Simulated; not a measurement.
**LaSi2Ir2: from the listed structure to its properties**

The task, for LaSi2Ir2: find the equilibrium cell and compute bands, density of states and charges.

Program: an electronic-structure code. Level of theory: DFT r2SCAN, scalar-relativistic, plane waves, PAW. These are calculated values, not measurements.

**What was measured.**

“Superconductivity in the YIr2Si2 and LaIr2Si2 Polymorphs”, 2012, arxiv:1205.6667 reports, for a powder of LaSi2Ir2 at 300 K: lattice constant a 4.1111 ± 0.0001 Å; lattice constant c 10.3001 ± 0.0003 Å.

The results are compared with them further down.

## Step 1: The starting structure

It takes space group I4/mmm (No. 139, tetragonal). Conventional cell: a = 4.094 Å, b = 4.094 Å, c = 10.248 Å, α = 90.00°, β = 90.00°, γ = 90.00°. La (site symmetry 4/mmm) has 8 Si at 3.17 Å and 8 Ir at 3.28 Å as nearest neighbours. Si (site symmetry 4mm) is surrounded by 4 Ir at 2.40 Å and 1 Si at 2.60 Å and 4 La at 3.17 Å. Ir (site symmetry -4m2) is surrounded by 4 Si at 2.40 Å.

Coordinates:

```cif
data_structure
_symmetry_space_group_name_H-M 'I4/mmm'
_symmetry_Int_Tables_number 139
_cell_length_a 4.0940
_cell_length_b 4.0940
_cell_length_c 10.2480
_cell_angle_alpha 90.000
_cell_angle_beta 90.000
_cell_angle_gamma 90.000
_cell_volume 171.77
loop_
_atom_site_label
_atom_site_type_symbol
_atom_site_symmetry_multiplicity
_atom_site_Wyckoff_symbol
_atom_site_fract_x
_atom_site_fract_y
_atom_site_fract_z
_atom_site_occupancy
La1 La 2 a 0.00000 0.00000 0.00000 1
Si1 Si 4 e 0.00000 0.00000 0.37300 1
Ir1 Ir 4 d 0.00000 0.50000 0.25000 1
```

The structure comes from the Crystallography Open Database.

## Step 2: Quick check of gap, pressure and forces

Input file input.yaml:

```yaml
crystal:
  lattice:
    - [-2.047, 2.047, 5.124]
    - [2.047, -2.047, 5.124]
    - [2.047, 2.047, -5.124]
  atoms:
    - { symbol: La, position: [0.0, 0.0, 0.0] }
    - { symbol: Si, position: [0.373, 0.373, 0.0] }
    - { symbol: Si, position: [0.627, 0.627, 0.0] }
    - { symbol: Ir, position: [0.75, 0.25, 0.5] }
    - { symbol: Ir, position: [0.25, 0.75, 0.5] }
basis:
  ecutwfc: 500
kpoints:
  mp_grid: { grid: [6, 6, 6] }
hamiltonian:
  xc: r2scan
scf:
  occupations: { method: gaussian, width: 0.1 }
output:
  forces: true
  stress: true
  eigenvalues: true
```

Started as:

```bash
dft run input.yaml --threads 2 --pin off --max-ram 5120MiB --backend cpu --events-out ev --progress --plain --runs-dir out
```

Output, shortened:

```text
[...]
SCF converged after 7 iterations
Free energy (F): -31445.848964 eV
[...]
E sigma→0 (E₀):  -31445.843605 eV
Entropy (-TS):   -0.010717 eV (-2.143 meV/atom)
Fermi energy:    16.782565 eV
[...]
--- Forces (eV/Å), atoms counted from 1 ---
  atom   1  La     0.00000000     0.00000000     0.00000000
  atom   2  Si     0.00000000     0.00000000    -0.12479798
  atom   3  Si    -0.00000000     0.00000000     0.12479798
  atom   4  Ir     0.00000000     0.00000000     0.00000000
  atom   5  Ir     0.00000000     0.00000000     0.00000000
[...]
--- Stress (GPa, compression-positive) ---
        4.680487       0.000000       0.000000
        0.000000       4.680487      -0.000000
        0.000000      -0.000000       3.224926
  P = ⅓ Tr σ = 4.1953 GPa (41.953 kbar)
--- Band table (eV; the first three rows and the last of 30) ---
[...]
```

Wall time 24 s (2 threads of Intel Xeon at 2.50GHz (Skylake/Cascade Lake), shared host); peak memory 0.62 GiB.

From the probe: pressure 4.2 GPa, largest force 0.12 eV/Å, gap on this mesh none (metal). The gap decides the next run's mesh: 12×12×12 points.

(Continued in part 2 of 3.)
